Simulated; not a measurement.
# Ti2Al3Ni: properties of a relaxed candidate

Aim: for this structure of Ti2Al3Ni, compute bands, density of states and charges, tighten the relaxation, compute its phonons and get its elastic tensor.

Method: DFT PBE, scalar-relativistic, plane waves, PAW.

1 further run of the same task is left out (set aside as unsound or not needed). Runs told in other sessions of the task aren't counted.

## Step 1: The structure to begin with

Symmetry: P4/mmm, No. 123, tetragonal system. Conventional cell: a = 2.842 Å, b = 2.842 Å, c = 11.015 Å, α = 90.00°, β = 90.00°, γ = 90.00°. Around Ti (site symmetry 4mm) lie 8 Al at 2.83 to 2.85 Å and 4 Ti at 2.84 Å. Around Al (site symmetry 4mm) lie 4 Ni at 2.50 Å and 4 Ti at 2.83 Å and 5 Al at 2.84 to 2.97 Å. Around Al (site symmetry 4/mmm) lie 4 Al at 2.84 Å and 8 Ti at 2.85 Å. Ni (site symmetry 4/mmm) has 8 Al at 2.50 Å and 4 Ni at 2.84 Å in its first shell of neighbours.

Structure file:

```cif
data_structure
_symmetry_space_group_name_H-M 'P 1'
_symmetry_Int_Tables_number 1
_cell_length_a 2.8425
_cell_length_b 2.8425
_cell_length_c 11.0147
_cell_angle_alpha 90.000
_cell_angle_beta 90.000
_cell_angle_gamma 90.000
_cell_volume 88.99
loop_
_atom_site_label
_atom_site_type_symbol
_atom_site_fract_x
_atom_site_fract_y
_atom_site_fract_z
_atom_site_occupancy
Ti1 Ti 0.50000 0.50000 0.31605 1
Ti2 Ti 0.50000 0.50000 0.68395 1
Al1 Al 0.00000 0.00000 0.13467 1
Al2 Al 0.00000 0.00000 0.50000 1
Al3 Al 0.00000 0.00000 0.86533 1
Ni1 Ni 0.50000 0.50000 0.00000 1
```

The cell was relaxed beforehand at this level, from a generated guess; it needn't be the stable form of this composition. At a tolerance of 0.05 Å it has space group P4/mmm (No. 123); it has 14.83 Å³/atom, an uncorrected energy of -0.50 eV/atom over the elements.

## Step 2: Electronic structure at the relaxed geometry

The input, input.yaml:

```yaml
crystal:
  lattice:
    - [2.8424740279, 0.0, 0.0]
    - [0.0, 2.8424740279, 0.0]
    - [0.0, 0.0, 11.0146922418]
  atoms:
    - { symbol: Ti, position: [0.5, 0.5, 0.3160493285] }
    - { symbol: Ti, position: [0.5, 0.5, 0.6839506715] }
    - { symbol: Al, position: [0.0, 0.0, 0.1346749967] }
    - { symbol: Al, position: [0.0, 0.0, 0.5] }
    - { symbol: Al, position: [0.0, 0.0, 0.8653250033] }
    - { symbol: Ni, position: [0.5, 0.5, 0.0] }
basis:
  ecutwfc: 420
kpoints:
  mp_grid: { grid: [14, 14, 4] }
  band_path:
    path:
      - [[0.0, 0.0, 0.0], [0.0, 0.5, 0.0], [0.5, 0.5, 0.0], [0.0, 0.0, 0.0], [0.0, 0.0, 0.5], [0.0, 0.5, 0.5], [0.5, 0.5, 0.5], [0.0, 0.0, 0.5]]
      - [[0.0, 0.5, 0.0], [0.0, 0.5, 0.5]]
      - [[0.5, 0.5, 0.0], [0.5, 0.5, 0.5]]
    npoints: 14
hamiltonian:
  xc: pbe
scf:
  occupations: { method: gaussian, width: 0.1 }
  n_extra_bands: 15
output:
  forces: true
  stress: true
  eigenvalues: true
  populations: true
  dos: { projected: true, de: 0.02, nscf_kmesh: { grid: [17, 17, 5] } }
  bader: true
  write_density: true
  write_potential: true
  elf: true
  volumetric_format: npy
```

Launch:

```sh
> dft run input.yaml --threads 1 --pin off --max-ram 2560MiB --backend cpu --events-out ev --progress --plain --runs-dir out
```

What it wrote:

```text
Warning: RAYON_NUM_THREADS=1 ignored (pool sized by the plan → 1); use --threads N
scf.n_extra_bands = 15 over 26 filled bands (N_el = 51.0): the run solves 41 bands
Engine: dft, x86_64-unknown-linux-gnu
Pseudopotentials: kind: paw
Pseudopotential: Ti, paw, valence charge 12, recommended cutoff 420 eV (normal), Ti.paw
Pseudopotential: Al, paw, valence charge 3, recommended cutoff 420 eV (normal), Al.paw
Pseudopotential: Ni, paw, valence charge 18, recommended cutoff 420 eV (normal), Ni.paw
Functional definition: PBE
  parameter kappa = 0.804
  parameter beta = 0.06672455060314922
  exchange = pbe_x(kappa = kappa, mu = beta*pi^2/3)
  correlation = pbe_c(beta = beta)
Crystal: 6 atoms, lattice volume = 88.995 Å³
Basis set: ecut = 420 eV, 1745 PW (Γ), exchange–correlation on 40×40×150 points (8 copies of the dense FFT grid, shifted against one another)
Bands: 41, of which v1, the nominal top of the filled ones, is band 26 counted from 1 (25 counted from 0)
Symmetry: 16 space group operations
Space group: P4/mmm (ITA 123), of the structure as read, at distance tolerance 4.5e-5 Å
k-points: 108 of 784
Non-local potential: Ti, projectors of the file, l = 0: 3, l = 1: 2, l = 2: 3, l = 3: 1
Non-local potential: Al, projectors of the file, l = 0: 2, l = 1: 2, l = 2: 1
Non-local potential: Ni, projectors of the file, l = 0: 3, l = 1: 2, l = 2: 3, l = 3: 1
PAW form: soft (Blöchl's): semilocal exchange-correlation on the pseudo side does not see the compensation charge
PAW one-centre angular grid: Ti, 590 points (default); XC on 64 Gauss nodes
PAW one-centre angular grid: Al, 110 points (default); XC on 64 Gauss nodes
PAW one-centre angular grid: Ni, 590 points (default); XC on 64 Gauss nodes
Initial density: superposition of atomic densities (neutral atoms: chi_scale 0, normalization atom), corrected by the library's trained network
Initial wavefunctions: pseudopotential atomic-orbital guess
Functional: x = pbe(κ = 0.804, μ = 0.2195149727645171), c = pbe(β = 0.06672455060314922)
SCF iter   1: F=—  HF=-12454.598572 eV  |F-HF|=—  |Δ(HF+E_count)|=         —  Δρ=1.04e-2  dr2=4.02e-1  ethr=1.77e-3  ⟨swp⟩=5.8  Hψ=18632  notcnv=0  defer=118
preconditioner: auto → Kerker (q_TF=auto, 2.487 Å⁻¹)  [metal: Δε(μ)=0.021 eV  Ē_g=6.846 eV  σ=0.100 eV  W_gap=0.12  n_scr=20 (ndim 8)  ℏωp=20.5 eV  f_vac=0.000  D(μ)=3.11/eV (n_scr^D=28)]
SCF iter   2: F=—  HF=-12454.588822 eV  |F-HF|=—  |Δ(HF+E_count)|=   9.75e-3  Δρ=5.54e-3  dr2=1.47e-1  ethr=7.88e-4  ⟨swp⟩=1.0  Hψ=5292  notcnv=0  defer=177
SCF iter   3: F=—  HF=-12454.582665 eV  |F-HF|=—  |Δ(HF+E_count)|=   6.16e-3  Δρ=7.85e-4  dr2=6.67e-3  ethr=2.89e-4  ⟨swp⟩=1.0  Hψ=3569  notcnv=0  defer=177
SCF iter   4: F=—  HF=-12454.582256 eV  |F-HF|=—  |Δ(HF+E_count)|=   4.10e-4  Δρ=2.57e-4  dr2=1.23e-4  ethr=1.31e-5  ⟨swp⟩=1.1  Hψ=3577  notcnv=0  defer=177
SCF iter   5: F=—  HF=-12454.582238 eV  |F-HF|=—  |Δ(HF+E_count)|=   1.79e-5  Δρ=1.78e-4  dr2=2.88e-5  ethr=2.41e-7  ⟨swp⟩=2.0  Hψ=5077  notcnv=0  defer=177
SCF iter   6: F=—  HF=-12454.582342 eV  |F-HF|=—  |Δ(HF+E_count)|=   1.04e-4  Δρ=7.90e-5  dr2=7.58e-6  ethr=5.64e-8  ⟨swp⟩=2.0  Hψ=4774  notcnv=0  defer=180
SCF iter   7: F=—  HF=-12454.582341 eV  |F-HF|=—  |Δ(HF+E_count)|=   6.18e-7  Δρ=1.18e-5  dr2=3.94e-7  ethr=1.49e-8  ⟨swp⟩=1.5  Hψ=3700  notcnv=0  defer=180
SCF iter   8: F=-12454.582341 eV  HF=-12454.582341 eV  |F-HF|=1.27e-8  |Δ(HF+E_count)|=   6.67e-8  Δρ=2.31e-6  dr2=1.24e-8  ethr=1.96e-10  ⟨swp⟩=12.6  Hψ=27648  notcnv=0
SCF 1 converged in 8 iterations: F = -12454.582341 eV  dr2 = 1.24e-8
NSCF: frozen V_eff on 129 k-points
NSCF: frozen V_eff on 135 k-points
SCF converged after 8 iterations
Free energy (F): -12454.582341 eV
Harris-Foulkes:  -12454.582341 eV  (|F-HF|=1.27e-8)
Internal energy: -12454.566194 eV  (E = F + TS)
E sigma→0 (E₀):  -12454.574267 eV
Entropy (-TS):   -0.016147 eV (-2.691 meV/atom)
Fermi energy:    11.770374 eV
--- Per-component energies (eV) ---
  E_band       = -688.517849
  E_kinetic    = 903.534556
  E_local      = -7832.501370  (includes V_loc(G=0)·N_el)
  E_nonlocal   = 685.867231
  E_hartree    = 3441.871044
  E_xc         = -401.657889
  E_vxc        = -443.716076  (∫ρ·V_xc dr)
  E_paw        = -5131.366162  (= ΣΔE_a)
  E_vpaw       = -885.446113  (= ΣTr[D̂ρ^β])
  E_aug_tail   = 0.000736  (compensation charges beyond the density's cutoff)
  E_ewald      = -4120.314340
  E_smearing   = -0.016147  (= −TS)
  E_closure    = -0.000000  (closes the sum)
  Σ components = -12454.582341   (vs F -12454.582341, Δ=0.00e0)
--- Forces (eV/Å), atoms counted from 1 ---
  atom   1  Ti     0.00000000     0.00000000     0.00068709
  atom   2  Ti     0.00000000     0.00000000    -0.00068709
  atom   3  Al    -0.00000000     0.00000000    -0.00180846
  atom   4  Al    -0.00000000     0.00000000     0.00000000
  atom   5  Al     0.00000000     0.00000000     0.00180846
  atom   6  Ni     0.00000000     0.00000000     0.00000000
  max |Σ_I F_I| component: 7.89e-31 eV/Å
--- Stress (GPa, compression-positive) ---
        0.005204       0.000000       0.000000
        0.000000       0.005204       0.000000
        0.000000       0.000000      -0.003647
  P = ⅓ Tr σ = 0.0023 GPa (0.023 kbar)
--- Band table (eV; the first three rows and the last of 108) ---
  k-point 0: bands = ["-91.5176", "-51.9568", "-51.9029", "-51.9029", "-44.8413", "-44.8410", "-21.2643", "-21.2555", "-20.8179", "-20.8179", "-20.8176", "-20.8176", "1.5986", "3.3615", "3.7273", "6.9384", "7.6467", "8.8027", "9.3404", "9.9247", "9.9247", "10.3904", "10.9717", "11.0546", "11.5699", "12.0428", "13.3652", "13.5647", "13.5647", "13.7727", "13.7727", "15.0083", "15.0157", "18.4513", "18.7761", "18.7761", "19.6796", "20.0718", "20.5206", "20.8250", "20.9012"]
  k-point 1: bands = ["-91.5176", "-51.9568", "-51.9029", "-51.9029", "-44.8413", "-44.8410", "-21.2643", "-21.2555", "-20.8179", "-20.8179", "-20.8176", "-20.8176", "1.6152", "3.1211", "4.0683", "6.4472", "8.1399", "8.8027", "9.3324", "9.9247", "9.9247", "10.3904", "10.9684", "11.0580", "11.3056", "12.1838", "13.3312", "13.5748", "13.5748", "13.7611", "13.7611", "15.0082", "15.0157", "18.7698", "18.8259", "18.8259", "19.6657", "20.0751", "20.4423", "20.5332", "20.5332"]
  k-point 2: bands = ["-91.5176", "-51.9568", "-51.9029", "-51.9029", "-44.8413", "-44.8410", "-21.2643", "-21.2555", "-20.8179", "-20.8179", "-20.8176", "-20.8176", "1.6328", "2.9835", "4.3383", "6.0901", "8.4915", "8.8027", "9.3176", "9.9246", "9.9246", "10.3904", "10.9653", "11.0612", "11.0768", "12.2715", "13.2981", "13.5863", "13.5863", "13.7481", "13.7481", "15.0082", "15.0157", "18.8826", "18.8826", "19.4045", "19.6523", "19.7494", "20.0779", "20.3070", "20.3070"]
  k-point 107: bands = ["-91.5142", "-51.9523", "-51.9270", "-51.9270", "-44.7353", "-44.7350", "-21.2035", "-21.2035", "-21.2028", "-21.2028", "-21.1549", "-21.1494", "7.1034", "8.3145", "8.3145", "8.6681", "9.0959", "9.4789", "9.5453", "9.5453", "9.9267", "9.9267", "10.8872", "11.5691", "12.0145", "12.0145", "12.3437", "12.3437", "12.7471", "13.7494", "14.2141", "14.5895", "15.0985", "15.3857", "15.3857", "15.8834", "15.8846", "16.3892", "16.6333", "16.6333", "17.2199"]
--- Löwdin populations: 6 sites ---
  site symbol       q [e]
     0     Ti     11.5008
     1     Ti     11.5008
     2     Al      3.3653
     3     Al      3.4214
     4     Al      3.3653
     5     Ni     17.4995
  spilling = 0.006803 (of n_electrons = 51.000000)
--- Bader charges: 6 sites ---
  site symbol  charge [e]  shift [e]
     0     Ti      0.6668     0.0004
     1     Ti      0.6668     0.0004
     2     Al      0.5802     0.0001
     3     Al     -0.6686     0.0003
     4     Al      0.5802     0.0001
     5     Ni     -1.8254     0.0002
  estimated error of the sums over rays = 6.2e-4 e
```

Run time: 3.2 min. Hardware: 1 thread of Intel Xeon at 2.50GHz (Skylake/Cascade Lake), shared host; peak memory 0.65 GiB.

Site by site:

| atom | Löwdin electrons | Bader charge (e) | Bader volume (Å³) |
| --- | --- | --- | --- |
| Ti1 | 11.50 | +0.67 | 13.5 |
| Ti2 | 11.50 | +0.67 | 13.5 |
| Al3 | 3.37 | +0.58 | 12.2 |
| Al4 | 3.42 | -0.67 | 19.1 |
| Al5 | 3.37 | +0.58 | 12.2 |
| Ni6 | 17.50 | -1.83 | 18.4 |

The Löwdin counts miss 0.35 of the 51 electrons, which the atomic orbitals do not span, so they are no charges.

From bands.tsv, the levels nearest the Fermi level at the path's corners, in eV from the Fermi level:

| point | band 22 | band 23 | band 24 | band 25 | band 26 | band 27 | band 28 | band 29 |
| --- | --- | --- | --- | --- | --- | --- | --- | --- |
| Γ | -1.38 | -0.80 | -0.72 | -0.20 | 0.27 | 1.59 | 1.79 | 1.79 |
| X | -1.91 | -1.70 | -1.41 | -0.76 | -0.65 | -0.32 | 1.70 | 1.73 |
| M | -1.35 | -0.88 | -0.66 | -0.66 | 0.06 | 0.66 | 1.85 | 1.85 |
| Γ | -1.38 | -0.80 | -0.72 | -0.20 | 0.27 | 1.59 | 1.79 | 1.79 |
| Z | -1.38 | -0.81 | -0.71 | -0.69 | 0.50 | 1.53 | 1.82 | 1.82 |
| R | -1.97 | -1.70 | -1.38 | -1.21 | -0.46 | -0.31 | 1.42 | 1.70 |
| A | -1.84 | -0.88 | -0.20 | 0.24 | 0.24 | 0.57 | 0.57 | 0.98 |
| Z | -1.38 | -0.81 | -0.71 | -0.69 | 0.50 | 1.53 | 1.82 | 1.82 |
| X | -1.91 | -1.70 | -1.41 | -0.76 | -0.65 | -0.32 | 1.70 | 1.73 |
| R | -1.97 | -1.70 | -1.38 | -1.21 | -0.46 | -0.31 | 1.42 | 1.70 |
| M | -1.35 | -0.88 | -0.66 | -0.66 | 0.06 | 0.66 | 1.85 | 1.85 |
| A | -1.84 | -0.88 | -0.20 | 0.24 | 0.24 | 0.57 | 0.57 | 0.98 |

Counts of states by energy window (eV from the Fermi level), total and by projection:

```
from  to  total  Ti 3d  Al 3s  Al 3p  Ni 3d
  -8  -7   1.04   0.03   0.43   0.33   0.01
  -7  -6   1.31   0.07   0.51   0.48   0.05
  -6  -5   1.62   0.15   0.53   0.56   0.22
  -5  -4   1.71   0.18   0.39   0.61   0.34
  -4  -3   3.40   0.36   0.24   1.21   1.29
  -3  -2   5.94   0.93   0.14   1.33   3.21
  -2  -1   6.10   1.46   0.12   1.33   2.94
  -1   0   4.92   2.88   0.08   0.79   0.94
   0   1   3.30   2.24   0.03   0.49   0.25
   1   2   6.17   4.75   0.11   0.62   0.15
   2   3   4.20   2.89   0.21   0.55   0.11
   3   4   3.50   1.43   0.70   0.78   0.16
   4   5   3.12   0.95   0.61   0.88   0.08
```

The solved bands begin to run out at 5.4 eV, so nothing above is shown.

Below -8 eV lie 25 or so more states.

Density in a lattice plane of the grid's cell (edges 2.84 and 11.01 Å, at 0.500 of the third edge), which holds Ti and Ni.

Values in e/Å³, 12 rows by 6 columns:
```
 0.23  0.26  0.40  0.62  0.40  0.26
 0.22  0.20  0.16  0.15  0.16  0.20
 0.21  0.24  0.65  1.53  0.65  0.24
 0.22  0.52  4.97  9.27  4.97  0.52
 0.20  0.19  0.19  0.22  0.19  0.19
 0.22  0.19  0.15  0.13  0.15  0.19
 0.20  0.19  0.19  0.22  0.19  0.19
 0.22  0.52  4.97  9.27  4.97  0.52
 0.21  0.24  0.65  1.53  0.65  0.24
 0.22  0.20  0.16  0.15  0.16  0.20
 0.23  0.26  0.40  0.62  0.40  0.26
 0.23  0.54  8.84 51.38  8.84  0.54
```
Columns run along the first of these edges and rows up along the second, over one cell in 6 and 12 even steps from the bottom left corner. Atoms in the plane (fractional): Ti at (0.50, 0.32), Ti at (0.50, 0.68), Ni at (0.50, 0.00).

ELF in the same plane.

Ten even steps from '0' (0.12) to '9' (0.69):
```
522322
752125
875457
861016
612621
339093
419691
730103
973137
985458
973137
730103
419691
339093
612621
861016
875457
752125
522322
314941
```
Columns run along the first of these edges and rows up along the second, over one cell in 6 and 20 even steps from the bottom left corner. Atoms in the plane (fractional): Ti at (0.50, 0.32), Ti at (0.50, 0.68), Ni at (0.50, 0.00).

Both are smooth fields of the valence electrons: close to the nuclei they are not physical.

Maxima of ELF outside the ion cores: 0.77 beside Al, off the lines to its neighbours, 1.1 Å from Al; 0.69 on the Al–Al line, 1.3 Å from Al; 0.47 in the shell around Al, 1.1 Å from Al.

## Step 3: The same system, input altered

The input, input.yaml:

```yaml
crystal:
  lattice:
    - [2.8424740279, 0.0, 0.0]
    - [0.0, 2.8424740279, 0.0]
    - [0.0, 0.0, 11.0146922418]
  atoms:
    - { symbol: Ti, position: [0.5, 0.5, 0.3160493285] }
    - { symbol: Ti, position: [0.5, 0.5, 0.6839506715] }
    - { symbol: Al, position: [0.0, 0.0, 0.1346749967] }
    - { symbol: Al, position: [0.0, 0.0, 0.5] }
    - { symbol: Al, position: [0.0, 0.0, 0.8653250033] }
    - { symbol: Ni, position: [0.5, 0.5, 0.0] }
basis:
  ecutwfc: "520 ev"
kpoints:
  mp_grid: { grid: [14, 14, 4] }
hamiltonian:
  xc: pbe
scf:
  occupations: { method: gaussian, width: 0.1 }
  max_iter: 80
output:
  forces: true
  eigenvalues: true
  stress: true
```

Launch:

```sh
> dft run input.yaml --threads 1 --pin off --max-ram 2560MiB --backend cpu --events-out ev --progress --plain --runs-dir out
```

What it wrote:

```text
Error: YAML parse error: error: line 14 column 12: unknown unit factor `ev` — a unit is read by its exact case: `eV` is a unit here, `ev` is not
  --> <input>:14:12
   |
12 |     - { symbol: Ni, position: [0.5, 0.5, 0.0] }
13 | basis:
14 |   ecutwfc: "520 ev"
   |            ^ unknown unit factor `ev` — a unit is read by its exact case: `eV` is a unit here, `ev` is not
15 | kpoints:
16 |   mp_grid: { grid: [14, 14, 4] }
   |
```

Wall time 0.06 s (1 thread of Intel Xeon at 2.50GHz (Skylake/Cascade Lake), shared host); peak memory 0.026 GiB.

## Step 4: Diagnosis

The program refused the input before any cycle. Its message: «line 14 column 12: unknown unit factor `ev` — a unit is read by its exact case: `eV` is a unit here, `ev` is not»

Look at the input: basis.ecutwfc is 520 ev. The unit is at fault.


(Continued in part 2 of 4.)
